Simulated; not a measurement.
# Zn6C: a trial structure relaxed, part 3 of 3

Aim: relax a trial structure of Zn6C and see where it ends.

DFT PBE, scalar-relativistic, plane waves, PAW.

### Step 4. Full relaxation

The end of the coarse run is made exact in the group found at a tolerance of 0.06 Å and reduced to its primitive cell.

Contents of input.yaml:

```yaml
crystal:
  lattice:
    - [-3.1677714723, 3.1677714723, 3.1677714723]
    - [3.1677714723, -3.1677714723, 3.1677714723]
    - [3.1677714723, 3.1677714723, -3.1677714723]
  atoms:
    - { symbol: Zn, position: [0.0, 0.3200158559, 0.3200158559] }
    - { symbol: Zn, position: [0.0, 0.6799841441, 0.6799841441] }
    - { symbol: Zn, position: [0.3200158559, 0.0, 0.3200158559] }
    - { symbol: Zn, position: [0.6799841441, 0.0, 0.6799841441] }
    - { symbol: Zn, position: [0.3200158559, 0.3200158559, 0.0] }
    - { symbol: Zn, position: [0.6799841441, 0.6799841441, 0.0] }
    - { symbol: C, position: [0.0, 0.0, 0.0] }
basis:
  ecutwfc: 420
kpoints:
  mp_grid: { grid: [8, 8, 8] }
hamiltonian:
  xc: pbe
scf:
  occupations: { method: gaussian, width: 0.1 }
output:
  forces: true
  stress: true
  eigenvalues: true
  write_density: true
  write_potential: true
  elf: true
  volumetric_format: npy
relax:
  adjacent_minimum: "off"
  f_tol: 0.01
  max_steps: 80
  cell: { stress_tol: 0.05 }
```

On the command line:

```console
dft run input.yaml --threads 1 --pin off --max-ram 2048MiB --backend cpu --events-out ev --progress --plain --runs-dir out
```

Output:

```text
Warning: RAYON_NUM_THREADS=1 ignored (pool sized by the plan → 1); use --threads N
Engine: dft, aarch64-unknown-linux-gnu
Pseudopotentials: kind: paw
Pseudopotential: Zn, paw, valence charge 12, recommended cutoff 420 eV (normal), Zn.paw
Pseudopotential: C, paw, valence charge 4, recommended cutoff 420 eV (normal), C.paw
Functional definition: PBE
  parameter kappa = 0.804
  parameter beta = 0.06672455060314922
  exchange = pbe_x(kappa = kappa, mu = beta*pi^2/3)
  correlation = pbe_c(beta = beta)
Crystal: 7 atoms, lattice volume = 127.152 Å³
Basis set: ecut = 420 eV, 2491 PW (Γ), exchange–correlation on 80×80×80 points (8 copies of the dense FFT grid, shifted against one another)
Bands: 46, of which v1, the nominal top of the filled ones, is band 38 counted from 1 (37 counted from 0)
Symmetry: 48 space group operations
Space group: Im-3m (ITA 229), of the structure as read, at distance tolerance 5.0e-5 Å
k-points: 29 of 512
Non-local potential: Zn, projectors of the file, l = 0: 2, l = 1: 2, l = 2: 3, l = 3: 1
Non-local potential: C, projectors of the file, l = 0: 2, l = 1: 2, l = 2: 1
PAW form: soft (Blöchl's): semilocal exchange-correlation on the pseudo side does not see the compensation charge
PAW one-centre angular grid: Zn, 590 points (default); XC on 64 Gauss nodes
PAW one-centre angular grid: C, 110 points (default); XC on 64 Gauss nodes
Initial density: superposition of atomic densities (neutral atoms: chi_scale 0, normalization atom), corrected by the library's trained network
Initial wavefunctions: pseudopotential atomic-orbital guess
Functional: x = pbe(κ = 0.804, μ = 0.2195149727645171), c = pbe(β = 0.06672455060314922)
SCF iter   1: F=—  HF=-20161.541874 eV  |F-HF|=—  |Δ(HF+E_count)|=         —  Δρ=4.93e-3  dr2=6.39e-2  ethr=1.77e-3  ⟨swp⟩=8.1  Hψ=6087  notcnv=0  defer=2
preconditioner: auto → Kerker (q_TF=auto, 2.504 Å⁻¹)  [metal: Δε(μ)=0.012 eV  Ē_g=9.998 eV  σ=0.100 eV  W_gap=0.07  n_scr=42 (ndim 8)  ℏωp=28.7 eV  f_vac=0.000  D(μ)=3.20/eV (n_scr^D=18)]
SCF iter   2: F=—  HF=-20161.532218 eV  |F-HF|=—  |Δ(HF+E_count)|=   9.66e-3  Δρ=2.07e-3  dr2=1.73e-2  ethr=8.41e-5  ⟨swp⟩=1.2  Hψ=1633  notcnv=0  defer=3
SCF iter   3: F=—  HF=-20161.529243 eV  |F-HF|=—  |Δ(HF+E_count)|=   2.97e-3  Δρ=1.86e-3  dr2=6.05e-3  ethr=2.28e-5  ⟨swp⟩=2.0  Hψ=2317  notcnv=0  defer=5
SCF iter   4: F=—  HF=-20161.527586 eV  |F-HF|=—  |Δ(HF+E_count)|=   1.66e-3  Δρ=8.19e-4  dr2=1.29e-3  ethr=7.96e-6  ⟨swp⟩=2.0  Hψ=2333  notcnv=0  defer=3
SCF iter   5: F=—  HF=-20161.527304 eV  |F-HF|=—  |Δ(HF+E_count)|=   2.82e-4  Δρ=3.11e-4  dr2=1.33e-4  ethr=1.70e-6  ⟨swp⟩=2.1  Hψ=2275  notcnv=0  defer=3
SCF iter   6: F=—  HF=-20161.527295 eV  |F-HF|=—  |Δ(HF+E_count)|=   9.11e-6  Δρ=8.17e-5  dr2=4.95e-6  ethr=1.75e-7  ⟨swp⟩=2.2  Hψ=2259  notcnv=0  defer=3
SCF iter   7: F=—  HF=-20161.527297 eV  |F-HF|=—  |Δ(HF+E_count)|=   1.75e-6  Δρ=1.37e-5  dr2=2.44e-7  ethr=6.51e-9  ⟨swp⟩=2.0  Hψ=2336  notcnv=0  defer=3
SCF iter   8: F=-20161.527297 eV  HF=-20161.527297 eV  |F-HF|=2.14e-8  |Δ(HF+E_count)|=   1.55e-7  Δρ=4.75e-6  dr2=2.02e-8  ethr=1.32e-10  ⟨swp⟩=11.9  Hψ=9420  notcnv=0
SCF 1 converged in 8 iterations: F = -20161.527297 eV  dr2 = 2.02e-8
relax step   1: F+E_penalty+E_count = -20161.52729722 eV  Δ(F+E_penalty+E_count) = +0.000e0 eV  max|allowed force component| = 6.961e-2 eV/Å  Δτ_max = 0.0000 Å  P = -0.616 GPa  Ω = 127.152 Å³  (8 SCF iters, dr2 threshold 1.00e-7 eV, accepted)
Crystal: 7 atoms, lattice volume = 126.419 Å³
Initial density: handed on by an earlier stage of this run
Initial wavefunctions: those handed on with the density
iter 1 solved again at ethr=5.80e-7 eV; its pass at ethr=3.10e-3 eV (dr2=4.41e-4 eV) is discarded
SCF iter   1: F=—  HF=-20161.530574 eV  |F-HF|=—  |Δ(HF+E_count)|=         —  Δρ=5.81e-4  dr2=5.06e-4  ethr=5.80e-7  ⟨swp⟩=2.0  Hψ=5896  notcnv=0
preconditioner: auto → Kerker (q_TF=auto, 2.506 Å⁻¹)  [metal: Δε(μ)=0.022 eV  Ē_g=9.981 eV  σ=0.100 eV  W_gap=0.12  n_scr=42 (ndim 8)  ℏωp=28.8 eV  f_vac=0.000  D(μ)=3.30/eV (n_scr^D=18)]
SCF iter   2: F=—  HF=-20161.530466 eV  |F-HF|=—  |Δ(HF+E_count)|=   1.07e-4  Δρ=1.36e-4  dr2=3.44e-5  ethr=5.80e-7  ⟨swp⟩=2.0  Hψ=2411  notcnv=0
SCF iter   3: F=—  HF=-20161.530452 eV  |F-HF|=—  |Δ(HF+E_count)|=   1.41e-5  Δρ=1.33e-4  dr2=1.82e-5  ethr=4.52e-8  ⟨swp⟩=2.0  Hψ=2376  notcnv=0
SCF iter   4: F=—  HF=-20161.530448 eV  |F-HF|=—  |Δ(HF+E_count)|=   4.64e-6  Δρ=4.90e-5  dr2=3.16e-6  ethr=2.40e-8  ⟨swp⟩=2.5  Hψ=2441  notcnv=0
SCF iter   5: F=-20161.530447 eV  HF=-20161.530448 eV  |F-HF|=7.41e-8  |Δ(HF+E_count)|=   2.00e-7  Δρ=2.06e-5  dr2=5.55e-7  ethr=9.21e-10  ⟨swp⟩=9.3  Hψ=11462  notcnv=0
SCF 2 converged in 5 iterations: F = -20161.530447 eV  dr2 = 5.55e-7
relax step   2: F+E_penalty+E_count = -20161.53044743 eV  Δ(F+E_penalty+E_count) = -3.150e-3 eV  max|allowed force component| = 2.123e-2 eV/Å  Δτ_max = 0.0018 Å  P = -0.261 GPa  Ω = 126.419 Å³  energy of the carried Pulay correction = +6.334e-4 eV  (5 SCF iters, dr2 threshold 7.00e-7 eV, accepted)
Crystal: 7 atoms, lattice volume = 125.896 Å³
iter 1 solved again at ethr=3.44e-7 eV; its pass at ethr=3.10e-3 eV (dr2=2.61e-4 eV) is discarded
SCF iter   1: F=—  HF=-20161.531451 eV  |F-HF|=—  |Δ(HF+E_count)|=         —  Δρ=4.32e-4  dr2=2.97e-4  ethr=3.44e-7  ⟨swp⟩=2.0  Hψ=5822  notcnv=0
preconditioner: auto → Kerker (q_TF=auto, 2.508 Å⁻¹)  [metal: Δε(μ)=0.026 eV  Ē_g=10.001 eV  σ=0.100 eV  W_gap=0.15  n_scr=42 (ndim 8)  ℏωp=28.9 eV  f_vac=0.000  D(μ)=3.30/eV (n_scr^D=18)]
SCF iter   2: F=—  HF=-20161.531390 eV  |F-HF|=—  |Δ(HF+E_count)|=   6.05e-5  Δρ=1.01e-4  dr2=2.06e-5  ethr=3.44e-7  ⟨swp⟩=2.0  Hψ=2411  notcnv=0
SCF iter   3: F=—  HF=-20161.531379 eV  |F-HF|=—  |Δ(HF+E_count)|=   1.12e-5  Δρ=9.45e-5  dr2=9.89e-6  ethr=2.71e-8  ⟨swp⟩=2.0  Hψ=2392  notcnv=0
SCF iter   4: F=—  HF=-20161.531377 eV  |F-HF|=—  |Δ(HF+E_count)|=   2.31e-6  Δρ=3.83e-5  dr2=2.12e-6  ethr=1.30e-8  ⟨swp⟩=2.8  Hψ=2488  notcnv=0
SCF iter   5: F=—  HF=-20161.531377 eV  |F-HF|=—  |Δ(HF+E_count)|=   1.16e-7  Δρ=1.55e-5  dr2=3.34e-7  ethr=2.79e-9  ⟨swp⟩=2.2  Hψ=2427  notcnv=0
SCF iter   6: F=-20161.531377 eV  HF=-20161.531377 eV  |F-HF|=8.71e-9  |Δ(HF+E_count)|=   1.31e-8  Δρ=4.01e-6  dr2=1.77e-8  ethr=2.24e-10  ⟨swp⟩=7.4  Hψ=8126  notcnv=0
SCF 3 converged in 6 iterations: F = -20161.531377 eV  dr2 = 1.77e-8
relax step   3: F+E_penalty+E_count = -20161.53137686 eV  Δ(F+E_penalty+E_count) = -9.294e-4 eV  max|allowed force component| = 1.396e-3 eV/Å  Δτ_max = 0.0009 Å  P = +0.003 GPa  Ω = 125.896 Å³  energy of the carried Pulay correction = +1.087e-3 eV  (6 SCF iters, dr2 threshold 1.70e-7 eV, accepted)
Initial wavefunctions: pseudopotential atomic-orbital guess (no wavefunctions were taken with the density)
iter 1 solved again at ethr=2.56e-8 eV; its pass at ethr=3.10e-3 eV (dr2=1.95e-5 eV) is discarded
SCF iter   1: F=—  HF=-20161.530301 eV  |F-HF|=—  |Δ(HF+E_count)|=         —  Δρ=2.71e-5  dr2=2.36e-7  ethr=2.56e-8  ⟨swp⟩=3.2  Hψ=9114  notcnv=0
preconditioner: auto → Kerker (q_TF=auto, 2.508 Å⁻¹)  [metal: Δε(μ)=0.026 eV  Ē_g=10.005 eV  σ=0.100 eV  W_gap=0.15  n_scr=42 (ndim 8)  ℏωp=28.9 eV  f_vac=0.000  D(μ)=3.29/eV (n_scr^D=18)]
SCF iter   2: F=—  HF=-20161.530303 eV  |F-HF|=—  |Δ(HF+E_count)|=   2.05e-6  Δρ=3.12e-5  dr2=5.40e-7  ethr=3.11e-10  ⟨swp⟩=2.0  Hψ=2438  notcnv=0
SCF iter   3: F=—  HF=-20161.530303 eV  |F-HF|=—  |Δ(HF+E_count)|=   4.88e-8  Δρ=7.31e-6  dr2=2.48e-8  ethr=3.11e-10  ⟨swp⟩=2.0  Hψ=2334  notcnv=0
SCF iter   4: F=—  HF=-20161.530303 eV  |F-HF|=—  |Δ(HF+E_count)|=   3.02e-8  Δρ=1.34e-6  dr2=1.96e-9  ethr=3.27e-11  ⟨swp⟩=2.0  Hψ=2438  notcnv=0
SCF iter   5: F=—  HF=-20161.530303 eV  |F-HF|=—  |Δ(HF+E_count)|=   4.21e-9  Δρ=7.99e-7  dr2=6.13e-10  ethr=2.58e-12  ⟨swp⟩=2.0  Hψ=2428  notcnv=0
SCF iter   6: F=—  HF=-20161.530303 eV  |F-HF|=—  |Δ(HF+E_count)|=  2.73e-10  Δρ=2.28e-7  dr2=1.09e-10  ethr=1.00e-12  ⟨swp⟩=2.0  Hψ=2376  notcnv=0
SCF iter   7: F=-20161.530303 eV  HF=-20161.530303 eV  |F-HF|=3.64e-12  |Δ(HF+E_count)|=  2.55e-11  Δρ=5.71e-8  dr2=7.25e-12  ethr=1.00e-12  ⟨swp⟩=5.1  Hψ=5905  notcnv=0
SCF 4 converged in 7 iterations: F = -20161.530303 eV  dr2 = 7.25e-12
relax step   4: F+E_penalty+E_count = -20161.53030326 eV  Δ(F+E_penalty+E_count) = +1.074e-3 eV  max|allowed force component| = 1.371e-3 eV/Å  Δτ_max = 0.0000 Å  P = -0.004 GPa  Ω = 125.896 Å³  stress off target by 3.58e-3 GPa  SCF on the basis re-selected at this cell (its energy is not comparable with the rows above)  (7 SCF iters)
basis re-selected at this cell: Δ(F+E_penalty+E_count) = +1.074e-3 eV, ΔP = -0.006 GPa vs the last step (what re-selecting the basis moved, of the pressure what is left beyond the Pulay correction that the steps carried, after the strain that the cell walked since its last selection, with what the two solves' SCF thresholds leave and, on support functions, any second-order correction that the steps lacked; it is no measure of the basis error at this ecutwfc). This SCF's stress stands 3.58e-3 GPa from its target on what of the cell is left free (relax.cell.stress_tol is 5.00e-2 GPa) and its largest allowed force component is 1.37e-3 eV/Å (relax.f_tol is 1.00e-2 eV/Å): within both
SCF converged after 7 iterations
Free energy (F): -20161.530303 eV
Harris-Foulkes:  -20161.530303 eV  (|F-HF|=3.64e-12)
Internal energy: -20161.513845 eV  (E = F + TS)
E sigma→0 (E₀):  -20161.522074 eV
Entropy (-TS):   -0.016458 eV (-2.351 meV/atom)
Fermi energy:    8.075402 eV
--- Per-component energies (eV) ---
  E_band       = 65.639106
  E_kinetic    = 868.913477
  E_local      = -10902.114657  (includes V_loc(G=0)·N_el)
  E_nonlocal   = 3692.265691
  E_hartree    = 4566.573349
  E_xc         = -869.910325
  E_vxc        = -369.051835  (∫ρ·V_xc dr)
  E_paw        = -11048.253250  (= ΣΔE_a)
  E_vpaw       = -2357.518117  (= ΣTr[D̂ρ^β])
  E_aug_tail   = -0.002183  (compensation charges beyond the density's cutoff)
  E_ewald      = -6468.985947
  E_smearing   = -0.016458  (= −TS)
  E_closure    = -0.000000  (closes the sum)
  Σ components = -20161.530303   (vs F -20161.530303, Δ=0.00e0)
--- Forces (eV/Å), atoms counted from 1 ---
  atom   1  Zn    -0.00137146    -0.00000000    -0.00000000
  atom   2  Zn     0.00137146     0.00000000     0.00000000
  atom   3  Zn     0.00000000    -0.00137146     0.00000000
  atom   4  Zn    -0.00000000     0.00137146    -0.00000000
  atom   5  Zn     0.00000000    -0.00000000    -0.00137146
  atom   6  Zn     0.00000000     0.00000000     0.00137146
  atom   7  C      0.00000000     0.00000000     0.00000000
  max |Σ_I F_I| component: 1.86e-17 eV/Å
--- Stress (GPa, compression-positive) ---
       -0.003582      -0.000000      -0.000000
       -0.000000      -0.003582      -0.000000
        0.000000      -0.000000      -0.003582
  P = ⅓ Tr σ = -0.0036 GPa (-0.036 kbar)
--- Band table (eV; the first three rows and the last of 29) ---
  k-point 0: bands = ["-5.5361", "-0.5775", "-0.5775", "-0.5775", "-0.2137", "-0.2137", "-0.0648", "0.0735", "0.0735", "0.0735", "0.1819", "0.1819", "0.1819", "0.2174", "0.2174", "0.4167", "0.4428", "0.4428", "0.4428", "0.4639", "0.4639", "0.4639", "0.5036", "0.5036", "0.5036", "0.5222", "0.5222", "0.6336", "0.8974", "0.8974", "0.8974", "1.9218", "3.5199", "3.5199", "3.5199", "5.9540", "5.9540", "8.4923", "8.4923", "8.4923", "8.7374", "8.7374", "8.7374", "12.5757", "12.5757", "12.5757"]
  k-point 1: bands = ["-5.5093", "-0.6901", "-0.6588", "-0.5551", "-0.1804", "-0.1293", "-0.0224", "0.0123", "0.0291", "0.0812", "0.1659", "0.1927", "0.2235", "0.2245", "0.2467", "0.3620", "0.3952", "0.4275", "0.4432", "0.4442", "0.4569", "0.4828", "0.5230", "0.5239", "0.5383", "0.5472", "0.5574", "0.6344", "0.8718", "0.8783", "0.8903", "1.8910", "3.4869", "3.5314", "3.6763", "5.6082", "5.9445", "7.6880", "8.0710", "8.7884", "8.9602", "9.7599", "9.9510", "11.5999", "11.9807", "12.6108"]
  k-point 2: bands = ["-5.4425", "-0.8667", "-0.8449", "-0.4925", "-0.1280", "-0.0750", "-0.0325", "-0.0324", "0.0476", "0.1023", "0.1191", "0.2066", "0.2655", "0.2663", "0.2723", "0.2785", "0.3432", "0.3880", "0.4418", "0.4449", "0.4791", "0.4890", "0.5281", "0.5711", "0.6138", "0.6167", "0.6339", "0.6405", "0.8129", "0.8294", "0.8688", "1.7961", "3.4154", "3.5542", "3.8497", "5.1640", "5.9792", "7.0082", "8.3008", "9.5599", "9.5653", "10.2432", "10.9799", "11.0989", "11.8776", "12.6430"]
  k-point 28: bands = ["-5.3949", "-0.6098", "-0.6098", "-0.6098", "-0.2236", "-0.2236", "0.1295", "0.1295", "0.1295", "0.1357", "0.1357", "0.1801", "0.2627", "0.2627", "0.2627", "0.4595", "0.4595", "0.4595", "0.4926", "0.5188", "0.5234", "0.5234", "0.5234", "0.5606", "0.5606", "0.5606", "0.5931", "0.5931", "0.8968", "0.8968", "0.8968", "2.2564", "2.2564", "2.2564", "3.3482", "3.3482", "6.3543", "8.5828", "8.5828", "8.5828", "11.0275", "11.0275", "11.0275", "14.0416", "14.0416", "14.0416"]
--- Relaxed structure (3 steps of the walk, 3 accepted, 1 SCFs on fresh bases) ---
  F+E_penalty+E_count = -20161.53030326 eV   max|allowed force component| = 1.371e-3 eV/Å   (the final SCF, on the basis selected at the relaxed cell)
  cell:  # Å, volume = 125.8963 Å³
    - [-3.1573127700450843, 3.1573127700450843, 3.1573127700450843]
    - [3.1573127700450843, -3.1573127700450843, 3.1573127700450843]
    - [3.1573127700450843, 3.1573127700450843, -3.1573127700450843]
  atoms:
    - { symbol: Zn, position: [-5.378374942595287e-20, 0.3204473695210236, 0.3204473695210236] }
    - { symbol: Zn, position: [-5.3783749425952896e-20, 0.6795526304789766, 0.6795526304789766] }
    - { symbol: Zn, position: [0.3204473695210236, -2.4447158829978594e-20, 0.3204473695210236] }
    - { symbol: Zn, position: [0.6795526304789766, -2.4447158829978513e-20, 0.6795526304789766] }
    - { symbol: Zn, position: [0.3204473695210236, 0.3204473695210236, -2.9336590595974287e-20] }
    - { symbol: Zn, position: [0.6795526304789766, 0.6795526304789766, -2.9336590595974275e-20] }
    - { symbol: C, position: [-5.378374942595287e-20, -2.4447158829978585e-20, -2.9336590595974287e-20] }
```

Run time: 48 s. Hardware: 1 thread of Arm Neoverse V2, shared host; peak memory 0.45 GiB.

Step by step:

```csv
step,energy from step 1 (eV/cell),largest force component (eV/Å),pressure (GPa),volume (Å³)
1,0.0000,0.0696,-0.62,127.15
2,-0.0032,0.0212,-0.26,126.42
3,-0.0041,0.0014,0.00,125.90
4,-0.0030,0.0014,0.00,125.90
```

Step 1 is the start. Step 4 repeats the geometry before it on a plane-wave basis chosen anew for that cell, so its energy need not be comparable with the rows above.

Lengths and angles in the start's conventional setting:

|  | before | after | change |
| --- | --- | --- | --- |
| a (Å) | 6.336 | 6.315 | -0.3 % |
| b (Å) | 6.336 | 6.315 | -0.3 % |
| c (Å) | 6.336 | 6.315 | -0.3 % |
| volume (Å³/atom) | 18.16 | 17.99 | -1.0 % |
| shortest distance (Å) | 2.027 | 2.024 | -0.2 % |
| space group (0.01 Å) | Im-3m | Im-3m | same |

Forces and stress were held to the start's 48 operations: a distortion of lower symmetry was not tested.

The maps below are laid out on this run's own conventional cell (a, b, c = 6.315, 6.315, 6.315 Å).

Density in a lattice plane of the grid's cell (edges 6.31 and 6.31 Å, at 0.000 of the third edge), which holds Zn and C.

Ten even steps from ' ' (0.06 e/Å³) to '@' (38.18 e/Å³):
```
              ----..          ..----            
                                                
                                                
                                                
..                                              
@@==                                          ==
%%==                                          ==
..                                              
                                                
                                                
                                                
..                                              
%%==                                          ==
@@==                                          ==
..                                              
                                                
                                                
                                                
              ----..          ..----            
            ..##@@--          --@@##..          
```
Columns run along the first of these edges and rows up along the second, over one cell in 24 and 20 even steps from the bottom left corner. Atoms in the plane (fractional): Zn at (0.32, 0.00), Zn at (0.68, 0.00), Zn at (0.00, 0.32), Zn at (0.00, 0.68), C at (0.00, 0.00).

ELF in the same plane.

Ten even steps from ' ' (0.00) to '@' (0.76):
```
==**@@@@==::        ..==++==..        ::==@@@@**
@@@@@@%%==::::......::==**==::......::::==%%@@@@
****++++--::::::::::--==**==--::::::::::--++++**
::::::::::::::::::::--======--::::::::::::::::::
    ..::::::::::::::::------::::::::::::::::..  
      ::::::::::::----======----::::::::::::    
      ::::::::::--==++++**++++==--::::::::::    
    ::::::::::--==************++==--::::::::::  
------====------++****++++++****++------====----
++++****++==--==++****++++++****++==--==++****++
------====------++****++++++****++------====----
    ::::::::::--==++************==--::::::::::  
      ::::::::::--==++++**++++==--::::::::::    
      ::::::::::::----======----::::::::::::    
    ..::::::::::::::::------::::::::::::::::..  
::::::::::::::::::::--======--::::::::::::::::::
****++++--::::::::::--==**==--::::::::::--++++**
@@@@@@%%==::::......::==**==::......::::==%%@@@@
==**@@@@==::        ..==++==..        ::==@@@@**
  --%%@@==..        ..==++==..        ..==@@%%--
```
Columns run along the first of these edges and rows up along the second, over one cell in 24 and 20 even steps from the bottom left corner. Atoms in the plane (fractional): Zn at (0.32, 0.00), Zn at (0.68, 0.00), Zn at (0.00, 0.32), Zn at (0.00, 0.68), C at (0.00, 0.00).

Both are smooth fields of the valence electrons: close to the nuclei they are not physical.

Maxima of ELF outside the ion cores: 0.77 in the shell around C, 0.7 Å from C; 0.49 between the atoms, 1.4 Å from Zn.

### Step 5. What came out

The summary covers parts 1 to 3. Changes of volume or cell count from the first structure of part 1.

| quantity | value |
| --- | --- |
| symmetry at the end (tolerance 0.05 Å) | space group Im-3m (No. 229) |
| conventional cell | a = 6.315 Å, b = 6.315 Å, c = 6.315 Å, α = 90.00°, β = 90.00°, γ = 90.00° |
| volume | 17.99 Å³/atom |
| energy over the elements | +0.51 eV/atom |
| gap on the mesh | none (metal) |

In words: The space group Im-3m (No. 229) is kept, and the volume per atom shrinks by 6.3 % from the first guess. The formation energy is positive, so the separate elements lie lower. No finished test with a distortion of lower symmetry is shown, so the end may be a saddle point.
